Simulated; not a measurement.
# Sr2NiMoO6: a scan of the volume

Aim, for Sr2NiMoO6: follow energy and moments against volume.

The COD entry's cell or inner coordinates are ideal or old and differ from later refinements, so a difference from it is no clean test against experiment.

Method: DFT PBE+U, scalar-relativistic, plane waves, PAW.

## 1. The starting structure

The structure is cubic, space group Fm-3m (No. 225). The conventional cell has a = 7.878 Å, b = 7.878 Å, c = 7.878 Å, α = 90.00°, β = 90.00°, γ = 90.00°. Sr (site symmetry -43m) is surrounded by 12 O at 2.79 Å. Ni (site symmetry m-3m) has 6 O at 1.97 Å as nearest neighbours. Mo (site symmetry m-3m) is surrounded by 6 O at 1.97 Å. O (site symmetry 4mm) has 1 Ni at 1.97 Å and 1 Mo at 1.97 Å and 4 Sr at 2.79 Å as nearest neighbours.

Coordinates:

```
Sr Ni Mo O
1.0
     0.00000    3.93900    3.93900
     3.93900    0.00000    3.93900
     3.93900    3.93900    0.00000
Sr Ni Mo O
2 1 1 6
Direct
  0.25000 0.25000 0.25000
  0.75000 0.75000 0.75000
  0.50000 0.50000 0.50000
  0.00000 0.00000 0.00000
  0.75000 0.25000 0.25000
  0.25000 0.75000 0.25000
  0.25000 0.75000 0.75000
  0.75000 0.25000 0.75000
  0.25000 0.25000 0.75000
  0.75000 0.75000 0.25000
```

Source of the structure: the Crystallography Open Database. It is taken as it stands there.

## 2. The base run, which the others are set against

input.yaml reads:

```yaml
crystal:
  lattice:
    - [0.0, 3.939, 3.939]
    - [3.939, 0.0, 3.939]
    - [3.939, 3.939, 0.0]
  atoms:
    - { symbol: Sr, position: [0.25, 0.25, 0.25] }
    - { symbol: Sr, position: [0.75, 0.75, 0.75] }
    - { symbol: Ni, position: [0.5, 0.5, 0.5], spin: 1.85 }
    - { symbol: Mo, position: [0.0, 0.0, 0.0] }
    - { symbol: O, position: [0.75, 0.25, 0.25] }
    - { symbol: O, position: [0.25, 0.75, 0.25] }
    - { symbol: O, position: [0.25, 0.75, 0.75] }
    - { symbol: O, position: [0.75, 0.25, 0.75] }
    - { symbol: O, position: [0.25, 0.25, 0.75] }
    - { symbol: O, position: [0.75, 0.75, 0.25] }
basis:
  ecutwfc: 420
kpoints:
  mp_grid: { grid: [6, 6, 6] }
hamiltonian:
  xc: pbe
  hubbard:
    sites:
      - { species: Ni, l: d, u_eff: 6.2 }
      - { species: Mo, l: d, u_eff: 4.38 }
scf:
  occupations: { method: gaussian, width: 0.02 }
output:
  forces: true
  stress: true
  eigenvalues: true
  populations: true
  write_density: true
  write_potential: true
  elf: true
  volumetric_format: npy
magnetization:
  spin_polarized: true
```

Its results, from an earlier run: -2128.9025 eV/atom at zero smearing, pressure 0.90 GPa, largest force 2.411 eV/Å, gap on the mesh 1.50 eV, site moments Ni +1.68, Mo +0.05 μB, in 20 SCF cycles and 2.5 min.

## 3. V/V0 = 1.04, start: ferrimagnetic in the cell, signs +-

input.yaml, as its differences from that of step 2:

```diff
@@ -2,5 +2,5 @@
   lattice:
-    - [0.0, 3.939, 3.939]
-    - [3.939, 0.0, 3.939]
-    - [3.939, 3.939, 0.0]
+    - [0.0, 3.9908348916, 3.9908348916]
+    - [3.9908348916, 0.0, 3.9908348916]
+    - [3.9908348916, 3.9908348916, 0.0]
   atoms:
@@ -8,4 +8,4 @@
     - { symbol: Sr, position: [0.75, 0.75, 0.75] }
-    - { symbol: Ni, position: [0.5, 0.5, 0.5], spin: 1.85 }
-    - { symbol: Mo, position: [0.0, 0.0, 0.0] }
+    - { symbol: Ni, position: [0.5, 0.5, 0.5], spin: 2.0 }
+    - { symbol: Mo, position: [0.0, 0.0, 0.0], spin: -1.0 }
     - { symbol: O, position: [0.75, 0.25, 0.25] }
@@ -33,6 +33,2 @@
   populations: true
-  write_density: true
-  write_potential: true
-  elf: true
-  volumetric_format: npy
 magnetization:
```

Run with:

```bash
dft run input.yaml --threads 2 --pin off --max-ram 5120MiB --backend cpu --events-out ev --progress --plain --runs-dir out
```

Standard output:

```text
Warning: RAYON_NUM_THREADS=2 ignored (pool sized by the plan → 2); use --threads N
Sr: projections on atomic orbitals take those of the free atom [Ar 3d10] 4s2 4p6 5s2, of charge +0.00 (hamiltonian.pseudopotentials.projection_atoms); the dataset's partial waves leave at most 2.8e-6 of an orbital's norm unspanned inside its sphere
Ni: projections on atomic orbitals take those of the free atom [Ne] 3s2 3p6 3d8 4s2, of charge +0.00 (hamiltonian.pseudopotentials.projection_atoms); the dataset's partial waves leave at most 1.6e-6 of an orbital's norm unspanned inside its sphere
Mo: projections on atomic orbitals take those of the free atom [Ar 3d10] 4s2 4p6 4d5 5s1, of charge +0.00 (hamiltonian.pseudopotentials.projection_atoms); the dataset's partial waves leave at most 6.0e-6 of an orbital's norm unspanned inside its sphere
O: projections on atomic orbitals take those of the free atom [He] 2s2 2p4, of charge +0.00 (hamiltonian.pseudopotentials.projection_atoms); the dataset's partial waves leave at most 1.9e-8 of an orbital's norm unspanned inside its sphere
Engine: dft, aarch64-unknown-linux-gnu
Pseudopotentials: kind: paw
Pseudopotential: Sr, paw, valence charge 10, recommended cutoff 420 eV (normal), Sr.paw
Pseudopotential: Ni, paw, valence charge 18, recommended cutoff 420 eV (normal), Ni.paw
Pseudopotential: Mo, paw, valence charge 14, recommended cutoff 420 eV (normal), Mo.paw
Pseudopotential: O, paw, valence charge 6, recommended cutoff 420 eV (normal), O.paw
Functional definition: PBE
  parameter kappa = 0.804
  parameter beta = 0.06672455060314922
  exchange = pbe_x(kappa = kappa, mu = beta*pi^2/3)
  correlation = pbe_c(beta = beta)
Crystal: 10 atoms, lattice volume = 127.122 Å³
Basis set: ecut = 420 eV, 2445 PW (Γ), exchange–correlation on 80×80×80 points (8 copies of the dense FFT grid, shifted against one another)
Bands: 56, of which v1, the nominal top of the filled ones, is band 44 counted from 1 (43 counted from 0)
Symmetry: 48 space group operations
Space group: Fm-3m (ITA 225), of the structure as read, at distance tolerance 5.0e-5 Å
Magnetic group: BNS 225.116 (UNI 1618), of the structure as read, at distance tolerance 5.0e-5 Å
k-points: 16 of 216
Non-local potential: Sr, projectors of the file, l = 0: 3, l = 1: 2, l = 2: 2
Non-local potential: Ni, projectors of the file, l = 0: 3, l = 1: 2, l = 2: 3, l = 3: 1
Non-local potential: Mo, projectors of the file, l = 0: 3, l = 1: 2, l = 2: 2, l = 3: 1
Non-local potential: O, projectors of the file, l = 0: 2, l = 1: 2, l = 2: 1
PAW form: soft (Blöchl's): semilocal exchange-correlation on the pseudo side does not see the compensation charge
PAW one-centre angular grid: Sr, 110 points (default); XC on 64 Gauss nodes
PAW one-centre angular grid: Ni, 590 points (default); XC on 64 Gauss nodes
PAW one-centre angular grid: Mo, 590 points (default); XC on 64 Gauss nodes
PAW one-centre angular grid: O, 110 points (default); XC on 64 Gauss nodes
Initial density: superposition of atomic densities (chi_scale 0.1, normalization cell, long waves kept (reshape's long-wave potential 0.01 eV rms))
Starting moments: Σ|m| = 3 μB on 2 of 10 sites
Initial wavefunctions: pseudopotential atomic-orbital guess
Functional: x = pbe(κ = 0.804, μ = 0.2195149727645171), c = pbe(β = 0.06672455060314922)
SCF iter   1: F=—  HF=-21297.761059 eV  |F-HF|=—  |Δ(HF+E_count)|=         —  Δρ=1.76e-1 (↑4.82e-2 ↓1.76e-1)  dr2=7.49e1  dr2_m=5.59e0  M=0.800 μB ∫|m|=1.142 μB  β_m=0.30  ethr=3.10e-3  ⟨swp⟩=8.5  Hψ=8061  notcnv=0
preconditioner: auto → Kerker (q_TF=auto, 2.566 Å⁻¹)  [metal: Δε(μ)=0.009 eV  Ē_g=13.567 eV  σ=0.020 eV  W_gap=0.26  n_scr=26 (ndim 8)  ℏωp=27.2 eV  f_vac=0.000  D(μ)=6.70/eV (n_scr^D=58)]
spin=Collinear: Kerker preconditioning applied to the charge; magnetization (m = ρ↑ − ρ↓) channel mixes plain (no charge-response kernel on spin).
SCF iter   2: F=—  HF=-21290.219187 eV  |F-HF|=—  |Δ(HF+E_count)|=    7.54e0  Δρ=5.75e-2 (↑3.31e-2 ↓5.75e-2)  dr2=1.65e1  dr2_m=5.91e-1  M=2.000 μB ∫|m|=2.292 μB  β_m=0.30  ethr=3.10e-3  ⟨swp⟩=4.0  Hψ=4322  notcnv=0  defer=179
preconditioner: auto → Resta (q_TF=auto, 2.566 Å⁻¹)  ε∞=5.4  [insulator: Δε(μ)=0.609 eV  Ē_g=12.991 eV  σ=0.020 eV  W_gap=1.00  n_scr=26 (ndim 8)  ℏωp=27.2 eV  f_vac=0.000  D(μ)=0.00/eV (n_scr^D=0)  ε∞_Penn≈5.4]
spin=Collinear: Resta preconditioning applied to the charge; magnetization (m = ρ↑ − ρ↓) channel mixes plain (no charge-response kernel on spin).
SCF iter   3: F=—  HF=-21288.031851 eV  |F-HF|=—  |Δ(HF+E_count)|=    2.19e0  Δρ=3.33e-2 (↑1.96e-2 ↓3.33e-2)  dr2=3.68e0  dr2_m=3.14e-1  M=2.000 μB ∫|m|=2.343 μB  β_m=0.30  ethr=3.10e-3  ⟨swp⟩=3.2  Hψ=3782  notcnv=0  defer=198
SCF iter   4: F=—  HF=-21287.968091 eV  |F-HF|=—  |Δ(HF+E_count)|=   6.38e-2  Δρ=2.29e-2 (↑1.74e-2 ↓2.29e-2)  dr2=7.67e-1  dr2_m=2.77e-1  M=2.000 μB ∫|m|=2.407 μB  β_m=0.30  ethr=3.10e-3  ⟨swp⟩=3.6  Hψ=3378  notcnv=0  defer=204
SCF iter   5: F=—  HF=-21288.611713 eV  |F-HF|=—  |Δ(HF+E_count)|=   6.44e-1  Δρ=2.48e-2 (↑1.45e-2 ↓2.48e-2)  dr2=1.80e0  dr2_m=2.07e-1  M=2.000 μB ∫|m|=2.307 μB  β_m=0.30  ethr=8.71e-4  ⟨swp⟩=3.3  Hψ=3510  notcnv=0  defer=221
SCF iter   6: F=—  HF=-21288.873948 eV  |F-HF|=—  |Δ(HF+E_count)|=   2.62e-1  Δρ=1.85e-2 (↑1.85e-2 ↓1.67e-2)  dr2=2.02e0  dr2_m=1.40e-1  M=2.000 μB ∫|m|=2.345 μB  β_m=0.30  ethr=8.71e-4  ⟨swp⟩=3.8  Hψ=3687  notcnv=0  defer=216
SCF iter   7: F=—  HF=-21288.779281 eV  |F-HF|=—  |Δ(HF+E_count)|=   9.47e-2  Δρ=1.12e-2 (↑7.37e-3 ↓1.12e-2)  dr2=2.04e-1  dr2_m=7.70e-2  M=2.000 μB ∫|m|=2.268 μB  β_m=0.30  ethr=8.71e-4  ⟨swp⟩=3.8  Hψ=3508  notcnv=0  defer=220
SCF iter   8: F=—  HF=-21288.849864 eV  |F-HF|=—  |Δ(HF+E_count)|=   7.06e-2  Δρ=9.12e-3 (↑5.29e-3 ↓9.12e-3)  dr2=1.12e-1  dr2_m=4.88e-2  M=2.000 μB ∫|m|=2.238 μB  β_m=0.30  ethr=2.32e-4  ⟨swp⟩=2.2  Hψ=2107  notcnv=0  defer=218
SCF iter   9: F=—  HF=-21288.884781 eV  |F-HF|=—  |Δ(HF+E_count)|=   3.49e-2  Δρ=5.92e-3 (↑5.92e-3 ↓3.74e-3)  dr2=1.72e-2  dr2_m=2.41e-2  M=2.000 μB ∫|m|=2.209 μB  β_m=0.30  ethr=1.27e-4  ⟨swp⟩=2.3  Hψ=2460  notcnv=0  defer=218
Mixer restart at iter 9: flushing history
spin-set hold released at iteration 9 (site moments contracting): the magnetisation degrees of freedom join the quasi-Newton model from the next iteration; the mixer history was flushed
[... 14 lines left out ...]
SCF 1 converged in 20 iterations: F = -21288.956431 eV  dr2 = 4.11e-8
Starting moments: Σ|m| = 7 μB on 2 of 10 sites
[... 1 line left out ...]
preconditioner: auto → Resta (q_TF=auto, 2.566 Å⁻¹)  ε∞=5.1  [insulator: Δε(μ)=0.024 eV  Ē_g=13.483 eV  σ=0.020 eV  W_gap=0.56  n_scr=26 (ndim 8)  ℏωp=27.2 eV  f_vac=0.000  D(μ)=9.61/eV (n_scr^D=112)  ε∞_Penn≈5.1]
spin=Collinear: Resta preconditioning applied to the charge; magnetization (m = ρ↑ − ρ↓) channel mixes plain (no charge-response kernel on spin).
[... 11 lines left out ...]
spin-set hold released at iteration 11 (site moments contracting): the magnetisation degrees of freedom join the quasi-Newton model from the next iteration; the mixer history was flushed
[... 6 lines left out ...]
SCF iter  18: F=—  HF=-21288.956431 eV  |F-HF|=—  |Δ(HF+E_count)|=   9.35e-6  Δρ=3.65e-5 (↑3.65e-5 ↓2.95e-5)  dr2=4.44e-6  dr2_m=2.50e-7  M=2.000 μB ∫|m|=2.056 μB  β_m=0.75  ethr=3.47e-8  ⟨swp⟩=2.0  Hψ=3106  notcnv=0  defer=210
SCF iter  19: F=—  HF=-21288.956431 eV  |F-HF|=—  |Δ(HF+E_count)|=   2.01e-7  Δρ=1.68e-5 (↑1.05e-5 ↓1.68e-5)  dr2=4.93e-7  dr2_m=6.79e-8  M=2.000 μB ∫|m|=2.056 μB  β_m=0.84  ethr=5.05e-9  ⟨swp⟩=2.0  Hψ=2553  notcnv=0  defer=210
iter 20 met the thresholds in force, and the SCF goes on: an eigenvalue changes by 0.71 meV, over its tolerance of 0.50 meV (output.eigenvalues, Limitations)
SCF iter  20: F=-21288.956431 eV  HF=-21288.956431 eV  |F-HF|=2.08e-8  |Δ(HF+E_count)|=   7.38e-8  Δρ=2.88e-6 (↑2.88e-6 ↓2.50e-6)  dr2=3.65e-8  dr2_m=4.10e-9  M=2.000 μB ∫|m|=2.056 μB  β_m=0.91  ethr=1.14e-10  ⟨swp⟩=1.9  Hψ=4631  notcnv=0
iter 21 met the thresholds in force, and the SCF goes on: an eigenvalue changes by 0.065 meV, over its tolerance of 0.058 meV (output.eigenvalues, Limitations)
SCF iter  21: F=-21288.956431 eV  HF=-21288.956431 eV  |F-HF|=7.02e-10  |Δ(HF+E_count)|=   7.65e-9  Δρ=7.55e-7 (↑7.55e-7 ↓7.12e-7)  dr2=2.32e-9  dr2_m=2.93e-10  M=2.000 μB ∫|m|=2.056 μB  β_m=1.00  ethr=4.14e-11  ⟨swp⟩=1.1  Hψ=4478  notcnv=0
Mixer restart at iter 21: flushing history
SCF iter  22: F=-21288.956431 eV  HF=-21288.956431 eV  |F-HF|=2.98e-8  |Δ(HF+E_count)|=   5.81e-9  Δρ=2.03e-6 (↑2.03e-6 ↓1.94e-6)  dr2=3.26e-8  dr2_m=1.11e-10  M=2.000 μB ∫|m|=2.056 μB  ethr=2.63e-12  ⟨swp⟩=1.2  Hψ=5071  notcnv=0
SCF 2 converged in 22 iterations: F = -21288.956431 eV  dr2 = 3.26e-8
Symmetry: 8 space group operations
k-points: 36 of 216
Initial density: read from a saved state, or passed on in memory by an earlier SCF of this step, an earlier step, the calling program or the single point that the run made first
Starting moments: Σ|m| = 3 μB on 2 of 10 sites; this step starts from the density that it was given
iter 1 solved again at ethr=1.05e-10 eV; its pass at ethr=1.14e-6 eV (dr2=9.22e-8 eV) is discarded
SCF iter   1: F=—  HF=-21288.956431 eV  |F-HF|=—  |Δ(HF+E_count)|=         —  Δρ=2.65e-6 (↑2.23e-6 ↓2.65e-6)  dr2=4.10e-8  dr2_m=1.83e-10  M=2.000 μB ∫|m|=2.056 μB  ethr=1.05e-10  ⟨swp⟩=1.0  Hψ=45987  notcnv=0
preconditioner: auto → Resta (q_TF=auto, 2.566 Å⁻¹)  ε∞=5.4  [insulator: Δε(μ)=1.510 eV  Ē_g=12.938 eV  σ=0.020 eV  W_gap=1.00  n_scr=26 (ndim 8)  ℏωp=27.2 eV  f_vac=0.005  D(μ)=0.00/eV (n_scr^D=0)  ε∞_Penn≈5.4]
spin=Collinear: Resta preconditioning applied to the charge; magnetization (m = ρ↑ − ρ↓) channel mixes plain (no charge-response kernel on spin).
an SCF along what the orbitals of the run's state read of its open shells (or to have them read: on a GPU, or by another smearing), with 40 of the crystal's symmetry operations given up (36 k-points in place of 16), reached no lower state that the run goes on to. This is no proof of a minimum
SCF converged after 20 iterations
an eigenvalue changed by more than its tolerance at an iteration that met the thresholds in force, so the SCF went on 2 times, its first undamped step at iteration 19: the last check found none over its tolerance
Magnetization: 2.0000 μB (45.0000 up, 43.0000 down)
Absolute magnetization: 2.0550 μB (∫|ρ↑−ρ↓|, with the PAW one-centre terms)
Spin contamination: 0.0048 ħ² per cell (⟨S²⟩ above its minimum at these occupations)
Per-site moments (μB) at R_I (Å): [(-0.0008363395843444272, 1.1640528959590744), (-0.0008363395843444815, 1.1640528959590741), (1.691121684795914, 0.8231096963924999), (0.052635675199805894, 0.8231096963925), (0.02830930569684107, 0.8231096963925), (0.02830930569684106, 0.8231096963925), (0.028309305696841095, 0.8231096963924999), (0.02830930569684106, 0.8231096963924999), (0.02830930569684104, 0.8231096963925), (0.028309305696841012, 0.8231096963924999)]
Free energy (F): -21288.956431 eV
Harris-Foulkes:  -21288.956431 eV  (|F-HF|=4.01e-8)
Internal energy: -21288.956431 eV  (E = F + TS)
E sigma→0 (E₀):  -21288.956431 eV
Fermi energy:    10.707944 eV
--- Per-component energies (eV) ---
  E_band       = -705.668640
  E_kinetic    = 2245.681817
  E_local      = -9139.292825  (includes V_loc(G=0)·N_el)
  E_nonlocal   = 1467.988775
  E_hartree    = 3461.284227
  E_xc         = -1055.632136
  E_vxc        = -1224.585295  (∫ρ·V_xc dr)
  E_hubbard    = 6.250816  (on-site DFT+U / exact-exchange correction)
  E_vhub       = -21.913648  (the Hubbard potential's part of the band-sum identity)
  E_paw        = -11163.874192  (= ΣΔE_a)
  E_vpaw       = -956.140076  (= ΣTr[D̂ρ^β])
  E_aug_tail   = 0.015296  (compensation charges beyond the density's cutoff)
  E_ewald      = -7111.378209
  E_smearing   = -0.000000  (= −TS)
  E_closure    = -0.000000  (closes the sum)
  Σ components = -21288.956431   (vs F -21288.956431, Δ=0.00e0)
--- Forces (eV/Å), atoms counted from 1 ---
  atom   1  Sr     0.00000000     0.00000000     0.00000000
  atom   2  Sr     0.00000000    -0.00000000     0.00000000
  atom   3  Ni     0.00000000    -0.00000000    -0.00000000
  atom   4  Mo    -0.00000000     0.00000000     0.00000000
  atom   5  O     -2.57783676    -0.00000000     0.00000000
  atom   6  O      0.00000000    -2.57783676     0.00000000
  atom   7  O      2.57783676     0.00000000     0.00000000
  atom   8  O     -0.00000000     2.57783676     0.00000000
  atom   9  O     -0.00000000     0.00000000    -2.57783676
  atom  10  O     -0.00000000     0.00000000     2.57783676
  max |Σ_I F_I| component: 9.37e-16 eV/Å
--- Stress (GPa, compression-positive) ---
       -5.195199      -0.000000      -0.000000
       -0.000000      -5.195199       0.000000
        0.000000       0.000000      -5.195199
  P = ⅓ Tr σ = -5.1952 GPa (-51.952 kbar)
--- Band table (eV; the first three rows and the last of 32) ---
  k-point 0 ↑: bands = ["-93.8034", "-54.1738", "-54.1738", "-54.1738", "-52.9026", "-26.8867", "-26.8867", "-26.8867", "-23.3475", "-23.3035", "-7.8381", "-6.9364", "-6.9364", "-6.6062", "-6.6062", "-6.6062", "-5.5210", "-5.5210", "-5.5210", "-5.3167", "-5.3167", "-5.3167", "3.1591", "3.1591", "4.1519", "4.6683", "4.6683", "4.6683", "6.4686", "6.4686", "6.4686", "6.5740", "6.5740", "6.5740", "7.5654", "7.5654", "8.4677", "8.4677", "8.4677", "9.0171", "9.0171", "9.0171", "9.5481", "9.5481", "9.5481", "11.6190", "11.6190", "11.6190", "14.9847", "14.9847", "15.1155", "16.2538", "16.2538", "16.2538", "16.3487", "16.3487"]
  k-point 1 ↑: bands = ["-93.8034", "-54.1738", "-54.1738", "-54.1738", "-52.9026", "-26.8870", "-26.8868", "-26.8868", "-23.3440", "-23.3058", "-7.8243", "-6.9686", "-6.9686", "-6.8180", "-6.6307", "-6.6307", "-5.4624", "-5.4624", "-5.3484", "-5.2956", "-5.2956", "-5.2392", "3.2679", "3.2679", "4.3370", "4.6565", "4.7096", "4.7096", "6.0183", "6.0183", "6.0922", "6.4778", "6.4778", "6.6825", "7.7885", "7.7885", "8.3716", "8.3716", "8.5318", "8.6635", "9.2428", "9.2428", "9.3752", "9.3752", "9.4681", "11.6290", "11.6780", "11.6780", "15.2990", "15.2990", "15.5573", "16.0387", "16.0387", "16.4970", "16.6698", "16.6698"]
  k-point 2 ↑: bands = ["-93.8034", "-54.1738", "-54.1737", "-54.1737", "-52.9026", "-26.8875", "-26.8869", "-26.8869", "-23.3347", "-23.3125", "-7.7507", "-7.1937", "-7.0293", "-7.0293", "-6.6733", "-6.6733", "-5.3489", "-5.3489", "-5.2589", "-5.2589", "-5.0971", "-5.0807", "3.5549", "3.5549", "4.5770", "4.8174", "4.8174", "4.9309", "5.3337", "5.3337", "5.5347", "6.1874", "6.1874", "6.5598", "8.0295", "8.0736", "8.0736", "8.2451", "8.2451", "8.7101", "8.9731", "8.9731", "9.2604", "9.7193", "9.7193", "11.6286", "11.7546", "11.7546", "15.7054", "15.7054", "16.0588", "16.0588", "16.3939", "16.9034", "17.1286", "17.1286"]
  k-point 15 ↓: bands = ["-91.5582", "-52.8433", "-51.9852", "-51.9852", "-51.9852", "-26.8238", "-26.8233", "-26.8230", "-23.3264", "-23.3190", "-7.7776", "-7.4421", "-6.8863", "-6.8287", "-6.6986", "-6.6054", "-5.2700", "-5.2483", "-5.1906", "-5.0397", "-4.9542", "-4.8838", "4.0856", "4.8259", "5.2130", "5.4584", "5.7296", "5.8659", "6.0114", "6.2558", "6.3087", "6.7486", "7.2458", "7.3846", "7.6219", "7.9057", "8.0810", "8.2005", "8.3788", "8.6784", "9.0907", "9.1008", "9.3122", "11.6641", "12.0523", "12.2821", "13.6656", "13.9028", "15.3634", "16.6439", "16.9007", "17.1460", "17.3286", "17.3844", "17.7171", "18.0815"]
Occupation matrices written to <dir>
--- Löwdin populations: 10 sites ---
  site symbol       q [e]    m [muB]
     0     Sr      8.2717    -0.0005
     1     Sr      8.2717    -0.0005
     2     Ni     16.7324     1.6866
     3     Mo     12.5148     0.0642
     4      O      6.9144     0.0406
     5      O      6.9144     0.0406
     6      O      6.9144     0.0406
     7      O      6.9144     0.0406
     8      O      6.9144     0.0406
     9      O      6.9144     0.0406
  spilling = 0.008214 (of n_electrons = 88.000000)
```

It took 1.8 min on 2 threads of Arm Neoverse N1, shared host; peak memory 1.2 GiB.

Result: -2128.8956 eV/atom at zero smearing, pressure -5.20 GPa, largest force 2.578 eV/Å and a gap of 1.51 eV on the mesh. Site moments in spheres: Ni +1.69, Mo +0.05 μB; cell moment 2.00 μB.

(Continued in part 2 of 3.)
